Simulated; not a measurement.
# Ta3Ru: from a guess to a relaxed structure

Aim: relax a trial structure of Ta3Ru and see where it ends.

Method: DFT PBE, scalar-relativistic, plane waves, PAW.

2 further runs of the same task are left out: 1 that didn't finish, 1 set aside as unsound or not needed. Runs told in other sessions of the task aren't counted.

## Step 1: The starting structure

It takes space group P4/mmm (No. 123, tetragonal). The conventional cell has a = 4.535 Å, b = 4.535 Å, c = 3.187 Å, α = 90.00°, β = 90.00°, γ = 90.00°. Ta (site symmetry mmm) is surrounded by 10 Ta at 2.77 to 3.21 Å and 4 Ru at 2.77 Å. Around Ru (site symmetry 4/mmm) lie 12 Ta at 2.77 to 3.21 Å and 2 Ru at 3.19 Å.

Coordinates:

```xyz
4
Lattice="4.5349 0.0000 0.0000 0.0000 4.5349 0.0000 0.0000 0.0000 3.1871" Properties=species:S:1:pos:R:3 pbc="T T T"
Ta    2.2675    2.2675    0.0000
Ta    2.2675    0.0000    1.5935
Ta    0.0000    2.2675    1.5935
Ru    0.0000    0.0000    0.0000
```

The cell is invented: species swapped into a database cell of Fe3Co (P4/mmm, No. 123), with Ta on the Fe sites and Ru on the Co sites. Its size is a rough estimate.

## Step 2: A first look at the guess

Contents of input.yaml:

```yaml
crystal:
  lattice:
    - [4.53493096, 0.0, 0.0]
    - [0.0, 4.53493096, 0.0]
    - [0.0, 0.0, 3.18707442]
  atoms:
    - { symbol: Ta, position: [0.5, 0.5, 0.0] }
    - { symbol: Ta, position: [0.5, 0.0, 0.5] }
    - { symbol: Ta, position: [0.0, 0.5, 0.5] }
    - { symbol: Ru, position: [0.0, 0.0, 0.0] }
basis:
  ecutwfc: 420
kpoints:
  mp_grid: { grid: [4, 4, 6] }
hamiltonian:
  xc: pbe
scf:
  occupations: { method: gaussian, width: 0.1 }
  lower_state_search: "off"
output:
  forces: true
  stress: true
  eigenvalues: true
```

The run is started by

```console
dft run input.yaml --threads 1 --pin off --max-ram 2560MiB --backend cpu --events-out ev --progress --plain --runs-dir out
```

What it wrote, cut to the lines that bear on the results:

```text
Warning: RAYON_NUM_THREADS=1 ignored (pool sized by the plan → 1); use --threads N
[...]
Pseudopotentials: kind: paw
Pseudopotential: Ta, paw, valence charge 13, recommended cutoff 420 eV (normal), Ta.paw
Pseudopotential: Ru, paw, valence charge 16, recommended cutoff 420 eV (normal), Ru.paw
Functional definition: PBE
[...]
Crystal: 4 atoms, lattice volume = 65.544 Å³
Basis set: ecut = 420 eV, 1275 PW (Γ), exchange–correlation on 64×64×48 points (8 copies of the dense FFT grid, shifted against one another)
Bands: 33, of which v1, the nominal top of the filled ones, is band 28 counted from 1 (27 counted from 0)
Symmetry: 16 space group operations
Space group: P4/mmm (ITA 123), of the structure as read, at distance tolerance 4.0e-5 Å
k-points: 24 of 96
[...]
SCF iter   1: F=—  HF=-35676.398873 eV  |F-HF|=—  |Δ(HF+E_count)|=         —  Δρ=1.38e-2  dr2=2.90e-1  ethr=1.77e-3  ⟨swp⟩=4.8  Hψ=2736  notcnv=0
[...]
SCF iter   7: F=-35676.368554 eV  HF=-35676.368554 eV  |F-HF|=1.96e-9  |Δ(HF+E_count)|=   3.26e-8  Δρ=2.36e-6  dr2=3.92e-9  ethr=1.82e-10  ⟨swp⟩=8.2  Hψ=2981  notcnv=0
[...]
SCF converged after 7 iterations
Free energy (F): -35676.368554 eV
[...]
E sigma→0 (E₀):  -35676.363923 eV
Entropy (-TS):   -0.009262 eV (-2.316 meV/atom)
Fermi energy:    20.529970 eV
[...]
--- Forces (eV/Å), atoms counted from 1 ---
  atom   1  Ta     0.00000000     0.00000000     0.00000000
  atom   2  Ta    -0.00000000     0.00000000     0.00000000
  atom   3  Ta     0.00000000     0.00000000     0.00000000
  atom   4  Ru    -0.00000000    -0.00000000     0.00000000
[...]
--- Stress (GPa, compression-positive) ---
        7.973862       0.000000       0.000000
        0.000000       7.973862       0.000000
        0.000000       0.000000       8.542919
  P = ⅓ Tr σ = 8.1635 GPa (81.635 kbar)
--- Band table (eV; the first three rows and the last of 24) ---
[...]
```

Run time: 4.8 s. Hardware: 1 thread of AMD EPYC (Zen 3), shared host; peak memory 0.37 GiB.

From the probe: pressure 8.2 GPa, largest force 0.00 eV/Å, gap on this mesh none (metal). A guess like this is first relaxed loosely on the coarse mesh.

## Step 3: Rough relaxation on the coarse mesh

input.yaml: that of step 2 with these lines changed.

```diff
@@ -23 +23,6 @@
   eigenvalues: true
+relax:
+  adjacent_minimum: "off"
+  f_tol: 0.04
+  max_steps: 70
+  cell: { stress_tol: 0.4 }
```

The run is started by

```console
dft run input.yaml --threads 1 --pin off --max-ram 2560MiB --backend cpu --events-out ev --progress --plain --runs-dir out
```

What it wrote:

```text
Warning: RAYON_NUM_THREADS=1 ignored (pool sized by the plan → 1); use --threads N
Engine: dft, x86_64-unknown-linux-gnu
Pseudopotentials: kind: paw
Pseudopotential: Ta, paw, valence charge 13, recommended cutoff 420 eV (normal), Ta.paw
Pseudopotential: Ru, paw, valence charge 16, recommended cutoff 420 eV (normal), Ru.paw
Functional definition: PBE
  parameter kappa = 0.804
  parameter beta = 0.06672455060314922
  exchange = pbe_x(kappa = kappa, mu = beta*pi^2/3)
  correlation = pbe_c(beta = beta)
Crystal: 4 atoms, lattice volume = 65.544 Å³
Basis set: ecut = 420 eV, 1275 PW (Γ), exchange–correlation on 64×64×48 points (8 copies of the dense FFT grid, shifted against one another)
Bands: 33, of which v1, the nominal top of the filled ones, is band 28 counted from 1 (27 counted from 0)
Symmetry: 16 space group operations
Space group: P4/mmm (ITA 123), of the structure as read, at distance tolerance 4.0e-5 Å
k-points: 24 of 96
Non-local potential: Ta, projectors of the file, l = 0: 3, l = 1: 2, l = 2: 2, l = 3: 1
Non-local potential: Ru, projectors of the file, l = 0: 3, l = 1: 2, l = 2: 2, l = 3: 1
PAW form: soft (Blöchl's): semilocal exchange-correlation on the pseudo side does not see the compensation charge
PAW one-centre angular grid: Ta, 590 points (default); XC on 64 Gauss nodes
PAW one-centre angular grid: Ru, 590 points (default); XC on 64 Gauss nodes
Initial density: superposition of atomic densities (neutral atoms: chi_scale 0, normalization atom), corrected by the library's trained network
Initial wavefunctions: pseudopotential atomic-orbital guess
Functional: x = pbe(κ = 0.804, μ = 0.2195149727645171), c = pbe(β = 0.06672455060314922)
SCF iter   1: F=—  HF=-35676.398885 eV  |F-HF|=—  |Δ(HF+E_count)|=         —  Δρ=1.38e-2  dr2=2.90e-1  ethr=1.77e-3  ⟨swp⟩=4.8  Hψ=2736  notcnv=0
preconditioner: auto → Kerker (q_TF=auto, 2.650 Å⁻¹)  [metal: Δε(μ)=0.018 eV  Ē_g=4.609 eV  σ=0.100 eV  W_gap=0.10  n_scr=18 (ndim 8)  ℏωp=22.0 eV  f_vac=0.000  D(μ)=1.77/eV (n_scr^D=10)]
SCF iter   2: F=—  HF=-35676.377631 eV  |F-HF|=—  |Δ(HF+E_count)|=   2.13e-2  Δρ=6.37e-3  dr2=7.37e-2  ethr=5.27e-4  ⟨swp⟩=1.1  Hψ=987  notcnv=0
SCF iter   3: F=—  HF=-35676.368937 eV  |F-HF|=—  |Δ(HF+E_count)|=   8.69e-3  Δρ=1.03e-3  dr2=2.00e-3  ethr=1.34e-4  ⟨swp⟩=1.9  Hψ=822  notcnv=0
SCF iter   4: F=—  HF=-35676.368489 eV  |F-HF|=—  |Δ(HF+E_count)|=   4.48e-4  Δρ=2.08e-4  dr2=3.02e-5  ethr=3.64e-6  ⟨swp⟩=2.0  Hψ=1030  notcnv=0
SCF iter   5: F=—  HF=-35676.368555 eV  |F-HF|=—  |Δ(HF+E_count)|=   6.57e-5  Δρ=6.15e-5  dr2=4.73e-6  ethr=5.49e-8  ⟨swp⟩=2.0  Hψ=1413  notcnv=0
SCF iter   6: F=—  HF=-35676.368554 eV  |F-HF|=—  |Δ(HF+E_count)|=   7.44e-7  Δρ=1.87e-5  dr2=3.11e-7  ethr=8.60e-9  ⟨swp⟩=2.0  Hψ=972  notcnv=0
SCF iter   7: F=-35676.368554 eV  HF=-35676.368554 eV  |F-HF|=1.99e-9  |Δ(HF+E_count)|=   3.26e-8  Δρ=2.36e-6  dr2=3.95e-9  ethr=1.82e-10  ⟨swp⟩=8.2  Hψ=2981  notcnv=0
SCF 1 converged in 7 iterations: F = -35676.368554 eV  dr2 = 3.95e-9
relax step   1: F+E_penalty+E_count = -35676.36855399 eV  Δ(F+E_penalty+E_count) = +0.000e0 eV  max|allowed force component| = 1.239e-28 eV/Å  Δτ_max = 0.0000 Å  P = +8.164 GPa  Ω = 65.544 Å³  (7 SCF iters, dr2 threshold 1.00e-7 eV, accepted)
Crystal: 4 atoms, lattice volume = 73.991 Å³
Basis set: ecut = 420 eV, 1459 PW (Γ), exchange–correlation on 64×64×48 points (8 copies of the dense FFT grid, shifted against one another)
Initial density: handed on by an earlier stage of this run
Initial wavefunctions: those handed on with the density
SCF iter   1: F=—  HF=-35676.461287 eV  |F-HF|=—  |Δ(HF+E_count)|=         —  Δρ=5.28e-2  dr2=5.11e0  ethr=3.10e-3  ⟨swp⟩=7.9  Hψ=3540  notcnv=0
preconditioner: auto → Kerker (q_TF=auto, 2.597 Å⁻¹)  [metal: Δε(μ)=0.049 eV  Ē_g=4.160 eV  σ=0.100 eV  W_gap=0.27  n_scr=18 (ndim 8)  ℏωp=20.7 eV  f_vac=0.000  D(μ)=2.94/eV (n_scr^D=30)]
SCF iter   2: F=—  HF=-35676.140663 eV  |F-HF|=—  |Δ(HF+E_count)|=   3.21e-1  Δρ=1.82e-2  dr2=7.78e-1  ethr=3.10e-3  ⟨swp⟩=2.0  Hψ=1075  notcnv=0  defer=6
SCF iter   3: F=—  HF=-35676.078071 eV  |F-HF|=—  |Δ(HF+E_count)|=   6.26e-2  Δρ=4.55e-3  dr2=2.23e-2  ethr=1.41e-3  ⟨swp⟩=1.3  Hψ=784  notcnv=0  defer=10
SCF iter   4: F=—  HF=-35676.073376 eV  |F-HF|=—  |Δ(HF+E_count)|=   4.70e-3  Δρ=8.96e-4  dr2=1.33e-3  ethr=4.06e-5  ⟨swp⟩=2.5  Hψ=1376  notcnv=0  defer=13
SCF iter   5: F=—  HF=-35676.073193 eV  |F-HF|=—  |Δ(HF+E_count)|=   1.83e-4  Δρ=2.05e-4  dr2=2.88e-5  ethr=2.42e-6  ⟨swp⟩=1.9  Hψ=909  notcnv=0  defer=13
SCF iter   6: F=—  HF=-35676.073261 eV  |F-HF|=—  |Δ(HF+E_count)|=   6.81e-5  Δρ=7.02e-5  dr2=4.25e-6  ethr=5.24e-8  ⟨swp⟩=2.0  Hψ=1249  notcnv=0  defer=16
SCF iter   7: F=-35676.073260 eV  HF=-35676.073260 eV  |F-HF|=2.27e-7  |Δ(HF+E_count)|=   4.86e-7  Δρ=1.49e-5  dr2=2.83e-7  ethr=7.27e-10  ⟨swp⟩=6.6  Hψ=3408  notcnv=0
SCF 2 converged in 7 iterations: F = -35676.073260 eV  dr2 = 2.83e-7
relax step   2: F+E_penalty+E_count = -35676.07326002 eV  Δ(F+E_penalty+E_count) = +2.953e-1 eV  max|allowed force component| = 3.905e-29 eV/Å  Δτ_max = 0.0000 Å  P = -16.550 GPa  Ω = 73.991 Å³  energy of the carried Pulay correction = -3.402e-3 eV  (7 SCF iters, dr2 threshold 4.00e-7 eV, rejected (line search))
Crystal: 4 atoms, lattice volume = 68.112 Å³
Basis set: ecut = 420 eV, 1347 PW (Γ), exchange–correlation on 64×64×48 points (8 copies of the dense FFT grid, shifted against one another)
iter 1 solved again at ethr=2.25e-3 eV; its pass at ethr=3.10e-3 eV (dr2=1.24e0 eV) is discarded
SCF iter   1: F=—  HF=-35676.540913 eV  |F-HF|=—  |Δ(HF+E_count)|=         —  Δρ=2.72e-2  dr2=1.23e0  ethr=2.25e-3  ⟨swp⟩=1.0  Hψ=3877  notcnv=0
preconditioner: auto → Kerker (q_TF=auto, 2.633 Å⁻¹)  [metal: Δε(μ)=0.039 eV  Ē_g=4.418 eV  σ=0.100 eV  W_gap=0.22  n_scr=18 (ndim 8)  ℏωp=21.6 eV  f_vac=0.000  D(μ)=1.59/eV (n_scr^D=10)]
SCF iter   2: F=—  HF=-35676.452271 eV  |F-HF|=—  |Δ(HF+E_count)|=   8.86e-2  Δρ=1.22e-2  dr2=2.90e-1  ethr=2.24e-3  ⟨swp⟩=1.8  Hψ=842  notcnv=0
SCF iter   3: F=—  HF=-35676.423123 eV  |F-HF|=—  |Δ(HF+E_count)|=   2.91e-2  Δρ=1.98e-3  dr2=7.38e-3  ethr=5.28e-4  ⟨swp⟩=1.8  Hψ=952  notcnv=0  defer=1
SCF iter   4: F=—  HF=-35676.421668 eV  |F-HF|=—  |Δ(HF+E_count)|=   1.46e-3  Δρ=3.98e-4  dr2=9.58e-5  ethr=1.34e-5  ⟨swp⟩=2.2  Hψ=1253  notcnv=0  defer=2
SCF iter   5: F=—  HF=-35676.421740 eV  |F-HF|=—  |Δ(HF+E_count)|=   7.25e-5  Δρ=1.35e-4  dr2=3.22e-5  ethr=1.74e-7  ⟨swp⟩=2.0  Hψ=1326  notcnv=0  defer=2
SCF iter   6: F=—  HF=-35676.421736 eV  |F-HF|=—  |Δ(HF+E_count)|=   4.46e-6  Δρ=3.85e-5  dr2=1.20e-6  ethr=5.86e-8  ⟨swp⟩=2.0  Hψ=904  notcnv=0  defer=2
SCF iter   7: F=—  HF=-35676.421737 eV  |F-HF|=—  |Δ(HF+E_count)|=   1.45e-6  Δρ=5.30e-6  dr2=1.76e-8  ethr=2.18e-9  ⟨swp⟩=2.0  Hψ=1162  notcnv=0  defer=2
SCF iter   8: F=-35676.421737 eV  HF=-35676.421737 eV  |F-HF|=1.67e-10  |Δ(HF+E_count)|=   2.58e-9  Δρ=1.02e-6  dr2=5.15e-10  ethr=4.65e-12  ⟨swp⟩=7.4  Hψ=3269  notcnv=0
SCF 3 converged in 8 iterations: F = -35676.421737 eV  dr2 = 5.15e-10
relax step   3: F+E_penalty+E_count = -35676.42173714 eV  Δ(F+E_penalty+E_count) = -5.318e-2 eV  max|allowed force component| = 1.538e-29 eV/Å  Δτ_max = 0.0000 Å  P = -1.096 GPa  Ω = 68.112 Å³  energy of the carried Pulay correction = -1.080e-3 eV  (8 SCF iters, accepted)
Crystal: 4 atoms, lattice volume = 67.807 Å³
iter 1 solved again at ethr=5.91e-6 eV; its pass at ethr=3.10e-3 eV (dr2=3.25e-3 eV) is discarded
SCF iter   1: F=—  HF=-35676.423178 eV  |F-HF|=—  |Δ(HF+E_count)|=         —  Δρ=1.41e-3  dr2=3.19e-3  ethr=5.91e-6  ⟨swp⟩=2.0  Hψ=3718  notcnv=0
preconditioner: auto → Resta (q_TF=auto, 2.635 Å⁻¹)  ε∞=24.4  [insulator: Δε(μ)=0.108 eV  Ē_g=4.466 eV  σ=0.100 eV  W_gap=0.53  n_scr=18 (ndim 8)  ℏωp=21.6 eV  f_vac=0.000  D(μ)=1.90/eV (n_scr^D=10)  ε∞_Penn≈24.4]
SCF iter   2: F=—  HF=-35676.422939 eV  |F-HF|=—  |Δ(HF+E_count)|=   2.39e-4  Δρ=5.99e-4  dr2=6.60e-4  ethr=5.80e-6  ⟨swp⟩=1.0  Hψ=793  notcnv=0
SCF iter   3: F=—  HF=-35676.422863 eV  |F-HF|=—  |Δ(HF+E_count)|=   7.60e-5  Δρ=1.13e-4  dr2=2.35e-5  ethr=1.20e-6  ⟨swp⟩=1.4  Hψ=801  notcnv=0
SCF iter   4: F=—  HF=-35676.422945 eV  |F-HF|=—  |Δ(HF+E_count)|=   8.26e-5  Δρ=2.41e-5  dr2=3.75e-7  ethr=4.27e-8  ⟨swp⟩=1.6  Hψ=821  notcnv=0
iter 5 did not close the SCF: its close was put off for the readings that it lacked (scf_convergence_deferred on its scf_iter line)
SCF iter   5: F=-35676.422945 eV  HF=-35676.422945 eV  |F-HF|=8.11e-9  |Δ(HF+E_count)|=   1.06e-7  Δρ=5.05e-6  dr2=1.45e-8  ethr=6.81e-10  ⟨swp⟩=2.0  Hψ=1444  notcnv=0
SCF iter   6: F=-35676.422945 eV  HF=-35676.422945 eV  |F-HF|=2.98e-10  |Δ(HF+E_count)|=   3.03e-9  Δρ=9.97e-7  dr2=6.38e-10  ethr=2.63e-11  ⟨swp⟩=2.1  Hψ=2384  notcnv=0
SCF 4 converged in 6 iterations: F = -35676.422945 eV  dr2 = 6.38e-10
relax step   4: F+E_penalty+E_count = -35676.42294516 eV  Δ(F+E_penalty+E_count) = -1.208e-3 eV  max|allowed force component| = 4.536e-29 eV/Å  Δτ_max = 0.0000 Å  P = -0.091 GPa  Ω = 67.807 Å³  energy of the carried Pulay correction = -9.518e-4 eV  (6 SCF iters, dr2 threshold 4.00e-7 eV, accepted)
Initial wavefunctions: pseudopotential atomic-orbital guess (no wavefunctions were taken with the density)
iter 1 solved again at ethr=6.68e-8 eV; its pass at ethr=3.10e-3 eV (dr2=3.67e-5 eV) is discarded
SCF iter   1: F=—  HF=-35676.423805 eV  |F-HF|=—  |Δ(HF+E_count)|=         —  Δρ=2.74e-4  dr2=1.48e-6  ethr=6.68e-8  ⟨swp⟩=3.7  Hψ=5138  notcnv=0
preconditioner: auto → Resta (q_TF=auto, 2.635 Å⁻¹)  ε∞=24.4  [insulator: Δε(μ)=0.114 eV  Ē_g=4.468 eV  σ=0.100 eV  W_gap=0.55  n_scr=18 (ndim 8)  ℏωp=21.6 eV  f_vac=0.000  D(μ)=1.93/eV (n_scr^D=10)  ε∞_Penn≈24.4]
SCF iter   2: F=—  HF=-35676.423953 eV  |F-HF|=—  |Δ(HF+E_count)|=   1.47e-4  Δρ=1.39e-4  dr2=3.88e-7  ethr=2.69e-9  ⟨swp⟩=1.5  Hψ=828  notcnv=0
iter 3 did not close the SCF: its close was put off for the readings that it lacked (scf_convergence_deferred on its scf_iter line)
SCF iter   3: F=-35676.423973 eV  HF=-35676.423973 eV  |F-HF|=2.55e-10  |Δ(HF+E_count)|=   2.09e-5  Δρ=1.55e-6  dr2=4.67e-10  ethr=7.06e-10  ⟨swp⟩=2.0  Hψ=1439  notcnv=0
iter 4 did not close the SCF: its close was put off for the readings that it lacked (scf_convergence_deferred on its scf_iter line)
SCF iter   4: F=-35676.423973 eV  HF=-35676.423973 eV  |F-HF|=6.55e-11  |Δ(HF+E_count)|=  3.13e-10  Δρ=3.71e-7  dr2=1.07e-10  ethr=1.00e-12  ⟨swp⟩=2.0  Hψ=1422  notcnv=0
iter 5 did not close the SCF: its close was put off for the readings that it lacked (scf_convergence_deferred on its scf_iter line)
SCF iter   5: F=-35676.423973 eV  HF=-35676.423973 eV  |F-HF|=7.28e-12  |Δ(HF+E_count)|=  7.28e-12  Δρ=1.37e-7  dr2=1.43e-11  ethr=1.00e-12  ⟨swp⟩=1.0  Hψ=792  notcnv=0
iter 6 did not close the SCF: its close was put off for the readings that it lacked (scf_convergence_deferred on its scf_iter line)
SCF iter   6: F=-35676.423973 eV  HF=-35676.423973 eV  |F-HF|=7.28e-12  |Δ(HF+E_count)|=    0.00e0  Δρ=1.89e-8  dr2=3.32e-13  ethr=1.00e-12  ⟨swp⟩=1.0  Hψ=792  notcnv=0
SCF iter   7: F=-35676.423973 eV  HF=-35676.423973 eV  |F-HF|=1.46e-11  |Δ(HF+E_count)|=  7.28e-12  Δρ=2.81e-9  dr2=8.32e-15  ethr=1.00e-12  ⟨swp⟩=1.0  Hψ=1680  notcnv=0
SCF 5 converged in 7 iterations: F = -35676.423973 eV  dr2 = 8.32e-15
relax step   5: F+E_penalty+E_count = -35676.42397342 eV  Δ(F+E_penalty+E_count) = -1.028e-3 eV  max|allowed force component| = 6.705e-29 eV/Å  Δτ_max = 0.0000 Å  P = -0.082 GPa  Ω = 67.807 Å³  stress off target by 2.44e-1 GPa  SCF on the basis re-selected at this cell (its energy is not comparable with the rows above)  (7 SCF iters)
basis re-selected at this cell: Δ(F+E_penalty+E_count) = -1.028e-3 eV, ΔP = +0.009 GPa vs the last step (what re-selecting the basis moved, of the pressure what is left beyond the Pulay correction that the steps carried, after the strain that the cell walked since its last selection, with what the two solves' SCF thresholds leave and, on support functions, any second-order correction that the steps lacked; it is no measure of the basis error at this ecutwfc). This SCF's stress stands 2.44e-1 GPa from its target on what of the cell is left free (relax.cell.stress_tol is 4.00e-1 GPa) and its largest allowed force component is 6.71e-29 eV/Å (relax.f_tol is 4.00e-2 eV/Å): within both
SCF converged after 7 iterations
Free energy (F): -35676.423973 eV
Harris-Foulkes:  -35676.423973 eV  (|F-HF|=1.46e-11)
Internal energy: -35676.414336 eV  (E = F + TS)
E sigma→0 (E₀):  -35676.419155 eV
Entropy (-TS):   -0.009637 eV (-2.409 meV/atom)
Fermi energy:    19.738691 eV
--- Per-component energies (eV) ---
  E_band       = -390.529305
  E_kinetic    = 1611.145303
  E_local      = -3084.393245  (includes V_loc(G=0)·N_el)
  E_nonlocal   = 386.751543
  E_hartree    = 1054.104376
  E_xc         = -846.170870
  E_vxc        = -851.648251  (∫ρ·V_xc dr)
  E_paw        = -28650.616300  (= ΣΔE_a)
  E_vpaw       = -560.593677  (= ΣTr[D̂ρ^β])
  E_aug_tail   = 0.000272  (compensation charges beyond the density's cutoff)
  E_ewald      = -6147.235415
  E_smearing   = -0.009637  (= −TS)
  E_closure    = 0.000000  (closes the sum)
  Σ components = -35676.423973   (vs F -35676.423973, Δ=0.00e0)
--- Forces (eV/Å), atoms counted from 1 ---
  atom   1  Ta    -0.00000000    -0.00000000    -0.00000000
  atom   2  Ta     0.00000000    -0.00000000    -0.00000000
  atom   3  Ta    -0.00000000    -0.00000000     0.00000000
  atom   4  Ru    -0.00000000     0.00000000     0.00000000
  max |Σ_I F_I| component: 1.26e-28 eV/Å
--- Stress (GPa, compression-positive) ---
       -0.244128      -0.000000      -0.000000
       -0.000000      -0.244128      -0.000000
       -0.000000      -0.000000       0.242046
  P = ⅓ Tr σ = -0.0821 GPa (-0.821 kbar)
--- Band table (eV; the first three rows and the last of 24) ---
  k-point 0: bands = ["-53.0389", "-47.8082", "-47.7780", "-47.0881", "-23.0360", "-23.0051", "-23.0051", "-14.7161", "-14.7161", "-14.3397", "-14.3117", "-14.3117", "-14.1588", "-13.4060", "-13.3359", "-13.3359", "11.6418", "14.6674", "14.7516", "15.0747", "15.1948", "16.9017", "16.9017", "18.9780", "19.4116", "19.4116", "20.6664", "20.7542", "21.0554", "21.0554", "22.7000", "23.6954", "24.2193"]
  k-point 1: bands = ["-53.0374", "-47.8030", "-47.7753", "-47.0884", "-23.0568", "-23.0009", "-23.0009", "-14.6516", "-14.6516", "-14.3783", "-14.3044", "-14.3044", "-14.2268", "-13.5140", "-13.4078", "-13.4078", "12.2601", "15.2432", "15.2519", "15.3853", "15.7405", "16.8546", "16.8546", "19.2391", "19.2391", "19.2689", "20.2754", "20.2754", "20.4073", "20.8620", "22.9561", "23.4123", "23.4123"]
  k-point 2: bands = ["-53.0344", "-47.7925", "-47.7699", "-47.0889", "-23.0981", "-22.9924", "-22.9924", "-14.5111", "-14.5111", "-14.4466", "-14.3603", "-14.2646", "-14.2646", "-13.7331", "-13.5884", "-13.5884", "13.8732", "16.1626", "16.2662", "16.4949", "16.8634", "16.8634", "17.0536", "18.5285", "18.5285", "19.4357", "19.6572", "19.6572", "20.1573", "20.7892", "21.5906", "21.5906", "22.8573"]
  k-point 23: bands = ["-53.0329", "-47.7772", "-47.7772", "-47.0893", "-23.1319", "-22.9941", "-22.9941", "-14.8524", "-14.6686", "-14.6686", "-14.4749", "-14.2392", "-14.1246", "-13.4496", "-13.4496", "-13.3375", "14.6268", "14.6268", "14.7362", "14.9823", "16.5336", "17.1282", "17.1282", "17.7688", "19.9245", "20.1862", "20.7187", "21.1269", "21.1269", "21.4975", "22.5980", "22.5980", "24.0124"]
--- Relaxed structure (4 steps of the walk, 3 accepted, 1 SCFs on fresh bases) ---
  F+E_penalty+E_count = -35676.42397342 eV   max|allowed force component| = 6.705e-29 eV/Å   (the final SCF, on the basis selected at the relaxed cell)
  cell:  # Å, volume = 67.8075 Å³
    - [4.5864110248891405, 4.332414223801624e-34, 0.0]
    - [4.332414223801624e-34, 4.5864110248891405, 0.0]
    - [0.0, 0.0, 3.223528183283767]
  atoms:
    - { symbol: Ta, position: [0.49999999999999994, 0.49999999999999994, 0.0] }
    - { symbol: Ta, position: [0.49999999999999994, -1.9699874474493257e-37, 0.5] }
    - { symbol: Ta, position: [3.3178735957041557e-37, 0.49999999999999994, 0.5] }
    - { symbol: Ru, position: [9.953620787112455e-37, 1.0368354986575473e-38, 0.0] }
```

Wall time 30 s (1 thread of AMD EPYC (Zen 3), shared host); peak memory 0.39 GiB.

Relaxation path:

```csv
step,energy from step 1 (eV/cell),largest force component (eV/Å),pressure (GPa),volume (Å³)
1,0.0000,0.0000,8.16,65.54
2,0.2953,0.0000,-16.55,73.99
3,-0.0532,0.0000,-1.10,68.11
4,-0.0544,0.0000,-0.09,67.81
5,-0.0554,0.0000,-0.08,67.81
```

Step 1 is the start. Step 5 repeats the geometry before it on a plane-wave basis chosen anew for that cell, so its energy need not be comparable with the rows above. Step 2 was tried and not accepted.

|  | before | after | change |
| --- | --- | --- | --- |
| a (Å) | 4.535 | 4.586 | +1.1 % |
| b (Å) | 4.535 | 4.586 | +1.1 % |
| c (Å) | 3.187 | 3.224 | +1.1 % |
| volume (Å³/atom) | 16.39 | 16.95 | +3.5 % |
| shortest distance (Å) | 2.771 | 2.803 | +1.1 % |
| space group (0.01 Å) | P4/mmm | P4/mmm | same |

The run keeps the 16 symmetry operations of the start, so it could not have lowered the symmetry.

(Continued in part 2 of 2.)
